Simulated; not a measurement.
**C5H8O2: a spread of methods and bases**

Aim: run C5H8O2 under a spread of inputs, and see what each costs and gives.

Computed with an electronic-structure code, Gaussian basis. Level: the settings change from run to run.

### Step 1. The molecule

The structure was relaxed beforehand with PBE0-D4 in a triple-zeta def2 set.

SMILES `C/C=C/C(=O)OC`, 15 atoms, charge 0, spin multiplicity 1.

Atoms are counted from 1 here; the program's logs count them from 0.

Bond lengths: C1–C2 1.483 Å, C1–H8 1.095 Å, C1–H9 1.095 Å, C1–H10 1.091 Å, C2–C3 1.330 Å, C2–H11 1.088 Å, C3–C4 1.472 Å, C3–H12 1.085 Å, C4–O5 1.205 Å, C4–O6 1.343 Å, O6–C7 1.421 Å, C7–H13 1.091 Å, C7–H14 1.088 Å, C7–H15 1.091 Å. Angles: C2–C1–H8 110.5°, C2–C1–H9 110.5°, C2–C1–H10 112.1°, H8–C1–H9 106.3°, H8–C1–H10 108.6°, H9–C1–H10 108.6°, C1–C2–C3 125.3°, C1–C2–H11 117.6°, C3–C2–H11 117.1°, C2–C3–C4 120.6°, C2–C3–H12 122.1°, C4–C3–H12 117.3°, C3–C4–O5 126.1°, C3–C4–O6 110.7°, O5–C4–O6 123.2°, C4–O6–C7 115.1°, O6–C7–H13 110.7°, O6–C7–H14 105.9° and more.

### Step 2. B3LYP5/def2-TZVPP

Options: high accuracy.

in.yaml

```yaml
crystal:
  periodic: [false, false, false]
  atoms:
    - {symbol: C, position_ang: [-2.708134, 0.668589, 1.083708]}
    - {symbol: C, position_ang: [-1.371146, 0.794986, 0.454815]}
    - {symbol: C, position_ang: [-0.511464, -0.202798, 0.271971]}
    - {symbol: C, position_ang: [0.793016, 0.039515, -0.365790]}
    - {symbol: O, position_ang: [1.201000, 1.099495, -0.768131]}
    - {symbol: O, position_ang: [1.499676, -1.099953, -0.449801]}
    - {symbol: C, position_ang: [2.780122, -0.971711, -1.053615]}
    - {symbol: H, position_ang: [-2.782211, 1.318350, 1.961579]}
    - {symbol: H, position_ang: [-3.490226, 0.997225, 0.391869]}
    - {symbol: H, position_ang: [-2.921804, -0.356380, 1.389795]}
    - {symbol: H, position_ang: [-1.064839, 1.781953, 0.114132]}
    - {symbol: H, position_ang: [-0.732696, -1.218764, 0.580334]}
    - {symbol: H, position_ang: [3.404470, -0.277314, -0.489171]}
    - {symbol: H, position_ang: [3.215833, -1.968505, -1.044610]}
    - {symbol: H, position_ang: [2.688392, -0.604690, -2.077082]}
basis:
  gaussian: {orbitals: def2-TZVPP}
hamiltonian: {xc: {name: B3LYP5}}
accuracy: high
output: {forces: true}
```

Launch:

```bash
$ dft run in.yaml --threads 2 --pin off --events-out ev --progress --plain --max-ram 32768MiB --backend cuda --devices 0, --max-vram 18GiB
```

The log of the run (excerpt; [...] marks lines left out):

```text
Functional definition: B3LYP5
  name "B3LYP5"
  cite "Stephens, Devlin, Chabalowski & Frisch, J. Phys. Chem. 98, 11623 (1994) doi:10.1021/j100096a001"
  cite "Becke, Phys. Rev. A 38, 3098 (1988) doi:10.1103/PhysRevA.38.3098"
  cite "Lee, Yang & Parr, Phys. Rev. B 37, 785 (1988) doi:10.1103/PhysRevB.37.785"
  cite "Vosko, Wilk & Nusair, Can. J. Phys. 58, 1200 (1980) doi:10.1139/p80-159"
[...]
5974 factors; integrals over basis functions are off by at most 9.8e-8 eV
[...]
mean field -9407.99547837 eV, -345.7374568618 hartree, gradient 2.1e-8 eV, S^2 0.000000; 0 other end points of the search recorded, 0 dependent functions left out
[...]
reference -9407.99552928 eV, -345.7374587325 hartree; 27, 27 occupied and 302, 302 virtual orbitals, 5974 factors
Total energy: -9407.99552928 eV, -345.7374587325 hartree
Atom 0 at    -2.708134     0.668589     1.083708 Å, force    -0.197472     0.009785     0.086886 eV/Å
Atom 1 at    -1.371146     0.794986     0.454815 Å, force     0.074949     0.130853    -0.060580 eV/Å
Atom 2 at    -0.511464    -0.202798     0.271971 Å, force    -0.059267    -0.104436     0.049419 eV/Å
Atom 3 at     0.793016     0.039515    -0.365790 Å, force    -0.256769    -0.026726     0.118252 eV/Å
Atom 4 at     1.201000     1.099495    -0.768131 Å, force     0.126193     0.334840    -0.124668 eV/Å
Atom 5 at     1.499676    -1.099953    -0.449801 Å, force    -0.039387    -0.276660     0.075470 eV/Å
Atom 6 at     2.780122    -0.971711    -1.053615 Å, force     0.403456    -0.054433    -0.170923 eV/Å
Atom 7 at    -2.782211     1.318350     1.961579 Å, force    -0.017402    -0.022796    -0.017479 eV/Å
Atom 8 at    -3.490226     0.997225     0.391869 Å, force     0.004091    -0.013061     0.030630 eV/Å
Atom 9 at    -2.921804    -0.356380     1.389795 Å, force    -0.010652     0.039396    -0.003196 eV/Å
Atom 10 at    -1.064839     1.781953     0.114132 Å, force    -0.043153    -0.055363     0.030880 eV/Å
Atom 11 at    -0.732696    -1.218764     0.580334 Å, force     0.012175     0.058599    -0.017511 eV/Å
Atom 12 at     3.404470    -0.277314    -0.489171 Å, force    -0.012893    -0.041369    -0.032740 eV/Å
Atom 13 at     3.215833    -1.968505    -1.044610 Å, force    -0.005206     0.047078    -0.007314 eV/Å
Atom 14 at     2.688392    -0.604690    -2.077082 Å, force     0.021336    -0.025708     0.042873 eV/Å
Dipole moment:    -0.219357    -0.253549     0.151239 e Å
```

It took 16 s on 1 × H100 (card shared with other runs) with 2 threads of AMD EPYC 7R13, shared host; peak host memory 1.4 GiB.

Largest force 0.442 eV/Å, dipole 1.77 D.

### Step 3. revPBE/def2-SVP

This run has unrestricted orbitals, coordinates scaled by 1.25, D3(BJ) dispersion.

in.yaml

```yaml
crystal:
  periodic: [false, false, false]
  atoms:
    - {symbol: C, position_ang: [-3.385168, 0.835737, 1.354635]}
    - {symbol: C, position_ang: [-1.713932, 0.993733, 0.568518]}
    - {symbol: C, position_ang: [-0.639330, -0.253497, 0.339963]}
    - {symbol: C, position_ang: [0.991270, 0.049394, -0.457238]}
    - {symbol: O, position_ang: [1.501250, 1.374369, -0.960163]}
    - {symbol: O, position_ang: [1.874595, -1.374941, -0.562252]}
    - {symbol: C, position_ang: [3.475153, -1.214639, -1.317019]}
    - {symbol: H, position_ang: [-3.477764, 1.647937, 2.451973]}
    - {symbol: H, position_ang: [-4.362783, 1.246531, 0.489836]}
    - {symbol: H, position_ang: [-3.652255, -0.445475, 1.737243]}
    - {symbol: H, position_ang: [-1.331048, 2.227441, 0.142665]}
    - {symbol: H, position_ang: [-0.915870, -1.523454, 0.725418]}
    - {symbol: H, position_ang: [4.255587, -0.346642, -0.611464]}
    - {symbol: H, position_ang: [4.019791, -2.460631, -1.305762]}
    - {symbol: H, position_ang: [3.360490, -0.755863, -2.596353]}
basis:
  gaussian: {orbitals: def2-SVP}
magnetization: {spin_polarized: true, initial_magnetization: 0}
hamiltonian: {xc: {name: revPBE}, dispersion: d3bj}
output: {forces: true}
```

Launch:

```bash
$ dft run in.yaml --threads 2 --pin off --events-out ev --progress --plain --max-ram 32768MiB --backend cpu
```

The log of the run (excerpt; [...] marks lines left out):

```text
Functional definition: revPBE
  name "revPBE"
  cite "Zhang & Yang, Phys. Rev. Lett. 80, 890 (1998) doi:10.1103/PhysRevLett.80.890"
  cite "Perdew, Burke & Ernzerhof, Phys. Rev. Lett. 77, 3865 (1996) doi:10.1103/PhysRevLett.77.3865"
[...]
1540 factors; their error is unknown
[...]
mean field -9386.08976405 eV, -344.9324367086 hartree, gradient 2.6e-5 eV, S^2 0.000000; 1 other end points of the search recorded, 0 dependent functions left out
[...]
reference -9386.08981742 eV, -344.9324386699 hartree; 27, 27 occupied and 111, 111 virtual orbitals, 1540 factors
Total energy: -9386.75496697 eV, -344.9568824651 hartree
Atom 0 at    -3.385168     0.835737     1.354635 Å, force    -0.300184    -0.027827     0.141242 eV/Å
Atom 1 at    -1.713932     0.993733     0.568518 Å, force     2.456155    -2.082139    -0.679683 eV/Å
[...]
Atom 5 at     1.874595    -1.374941    -0.562252 Å, force     0.536197     3.888860    -1.042473 eV/Å
Atom 6 at     3.475153    -1.214639    -1.317019 Å, force     0.572356     0.530546    -0.367688 eV/Å
Atom 7 at    -3.477764     1.647937     2.451973 Å, force     0.484932    -2.420920    -3.315550 eV/Å
Atom 8 at    -4.362783     1.246531     0.489836 Å, force     3.087095    -1.240816     2.453502 eV/Å
Atom 9 at    -3.652255    -0.445475     1.737243 Å, force     0.970114     3.881036    -1.231645 eV/Å
Atom 10 at    -1.331048     2.227441     0.142665 Å, force    -1.144606    -3.870919     1.310561 eV/Å
Atom 11 at    -0.915870    -1.523454     0.725418 Å, force     0.931627     3.994441    -1.240146 eV/Å
Atom 12 at     4.255587    -0.346642    -0.611464 Å, force    -2.585740    -2.628540    -2.009255 eV/Å
Atom 13 at     4.019791    -2.460631    -1.305762 Å, force    -2.004408     3.743266     0.132251 eV/Å
Atom 14 at     3.360490    -0.755863    -2.596353 Å, force     0.105336    -1.398239     3.958033 eV/Å
Dipole moment:    -0.247580    -0.239021     0.160958 e Å
```

Wall time 5.5 s (2 threads of AMD EPYC 7R13, shared host).

Largest force 10.070 eV/Å, dipole 1.82 D, ⟨S²⟩ 0.000.

### Step 4. SPW92/6-31++G**

in.yaml

```yaml
crystal:
  periodic: [false, false, false]
  atoms:
    - {symbol: C, position_ang: [-2.708134, 0.668589, 1.083708]}
    - {symbol: C, position_ang: [-1.371146, 0.794986, 0.454815]}
    - {symbol: C, position_ang: [-0.511464, -0.202798, 0.271971]}
    - {symbol: C, position_ang: [0.793016, 0.039515, -0.365790]}
    - {symbol: O, position_ang: [1.201000, 1.099495, -0.768131]}
    - {symbol: O, position_ang: [1.499676, -1.099953, -0.449801]}
    - {symbol: C, position_ang: [2.780122, -0.971711, -1.053615]}
    - {symbol: H, position_ang: [-2.782211, 1.318350, 1.961579]}
    - {symbol: H, position_ang: [-3.490226, 0.997225, 0.391869]}
    - {symbol: H, position_ang: [-2.921804, -0.356380, 1.389795]}
    - {symbol: H, position_ang: [-1.064839, 1.781953, 0.114132]}
    - {symbol: H, position_ang: [-0.732696, -1.218764, 0.580334]}
    - {symbol: H, position_ang: [3.404470, -0.277314, -0.489171]}
    - {symbol: H, position_ang: [3.215833, -1.968505, -1.044610]}
    - {symbol: H, position_ang: [2.688392, -0.604690, -2.077082]}
basis:
  gaussian: {orbitals: "6-31++G**"}
hamiltonian: {xc: {name: SPW92}}
```

The command is unchanged.

The log of the run:

```text
Functional definition: SPW92
  name "SPW92"
  cite "Dirac, Proc. Camb. Phil. Soc. 26, 376 (1930) doi:10.1017/S0305004100016108"
  cite "Slater, Phys. Rev. 81, 385 (1951) doi:10.1103/PhysRev.81.385"
  cite "Perdew & Wang, Phys. Rev. B 45, 13244 (1992) doi:10.1103/PhysRevB.45.13244"
  exchange = slater_x
  correlation = pw_c
1766 factors; their error is unknown
mean field evaluation 1: about -9311.4839 eV, gradient 9.1e1 eV
mean field evaluation 2: about -9286.4724 eV, gradient 1.4e2 eV
mean field evaluation 4: about -9330.5249 eV, gradient 1.9e1 eV
mean field evaluation 8: about -9331.2113 eV, gradient 2.5e-1 eV
mean field evaluation 16: about -9331.1084 eV, gradient 1.0e-3 eV
mean field -9331.10843310 eV, -342.9119100639 hartree, gradient 2.3e-5 eV, S^2 0.000000; 0 other end points of the search recorded, 0 dependent functions left out
reference -9331.10852153 eV, -342.9119133138 hartree; 27, 27 occupied and 154, 154 virtual orbitals, 1766 factors
Total energy: -9331.10852153 eV, -342.9119133138 hartree
```

Run time: 2.7 s. Hardware: 2 threads of AMD EPYC 7R13, shared host.

### Step 5. SVWN5/6-31++G**

Options: atoms shaken by 0.08 Å, a grid of angular degree 47.

in.yaml

```yaml
crystal:
  periodic: [false, false, false]
  atoms:
    - {symbol: C, position_ang: [-2.627062, 0.611497, 1.086057]}
    - {symbol: C, position_ang: [-1.495480, 0.812094, 0.530798]}
    - {symbol: C, position_ang: [-0.583371, -0.254959, 0.311860]}
    - {symbol: C, position_ang: [0.764152, 0.094290, -0.287728]}
    - {symbol: O, position_ang: [1.256084, 1.050423, -0.871496]}
    - {symbol: O, position_ang: [1.559287, -1.086891, -0.476328]}
    - {symbol: C, position_ang: [2.667395, -0.987336, -1.072357]}
    - {symbol: H, position_ang: [-2.737139, 1.278561, 1.912913]}
    - {symbol: H, position_ang: [-3.546432, 1.089562, 0.360062]}
    - {symbol: H, position_ang: [-2.955436, -0.353936, 1.369274]}
    - {symbol: H, position_ang: [-1.088143, 1.842514, 0.109024]}
    - {symbol: H, position_ang: [-0.785858, -1.289343, 0.681171]}
    - {symbol: H, position_ang: [3.472501, -0.218354, -0.525104]}
    - {symbol: H, position_ang: [3.276352, -2.026881, -0.955083]}
    - {symbol: H, position_ang: [2.602232, -0.594805, -2.196358]}
basis:
  gaussian: {orbitals: "6-31++G**", final_grid: {core_spheres: 20, valence_spheres: 16, degree: 47}}
hamiltonian: {xc: {name: SVWN5}}
output: {forces: true}
```

Same command.

The log of the run (excerpt; [...] marks lines left out):

```text
Functional definition: SVWN5
  name "SVWN5"
  cite "Dirac, Proc. Camb. Phil. Soc. 26, 376 (1930) doi:10.1017/S0305004100016108"
  cite "Slater, Phys. Rev. 81, 385 (1951) doi:10.1103/PhysRev.81.385"
  cite "Vosko, Wilk & Nusair, Can. J. Phys. 58, 1200 (1980) doi:10.1139/p80-159"
[...]
1766 factors; their error is unknown
[...]
mean field -9328.66650384 eV, -342.8221708189 hartree, gradient 2.1e-5 eV, S^2 0.000000; 0 other end points of the search recorded, 0 dependent functions left out
[...]
reference -9328.66659991 eV, -342.8221743492 hartree; 27, 27 occupied and 154, 154 virtual orbitals, 1766 factors
Total energy: -9328.66659991 eV, -342.8221743492 hartree
Atom 0 at    -2.627062     0.611497     1.086057 Å, force   -10.669560     1.589076     1.268160 eV/Å
Atom 1 at    -1.495480     0.812094     0.530798 Å, force    11.843934    -0.479523    -5.832408 eV/Å
[...]
Atom 5 at     1.559287    -1.086891    -0.476328 Å, force    -6.822034    -0.357567     4.153074 eV/Å
Atom 6 at     2.667395    -0.987336    -1.072357 Å, force     8.304571     0.760671    -2.707778 eV/Å
Atom 7 at    -2.737139     1.278561     1.912913 Å, force    -0.461037     0.850230     1.399674 eV/Å
Atom 8 at    -3.546432     1.089562     0.360062 Å, force     1.817770    -1.117593     1.552595 eV/Å
Atom 9 at    -2.955436    -0.353936     1.369274 Å, force    -0.144341    -1.592722     0.342201 eV/Å
Atom 10 at    -1.088143     1.842514     0.109024 Å, force    -0.922945    -1.695920     0.931113 eV/Å
Atom 11 at    -0.785858    -1.289343     0.681171 Å, force     0.259754     0.562433    -0.354378 eV/Å
Atom 12 at     3.472501    -0.218354    -0.525104 Å, force    -1.738338    -1.215145    -1.172176 eV/Å
Atom 13 at     3.276352    -2.026881    -0.955083 Å, force    -1.387406     1.886490    -0.714496 eV/Å
Atom 14 at     2.602232    -0.594805    -2.196358 Å, force     0.197774    -0.791909     1.729926 eV/Å
Dipole moment:    -0.657683    -0.091256     0.380484 e Å
```

Run time: 4.9 s. Hardware: 2 threads of AMD EPYC 7R13, shared host.

Largest force 13.211 eV/Å, dipole 3.68 D.

(Part 1 of 2 ends here.)
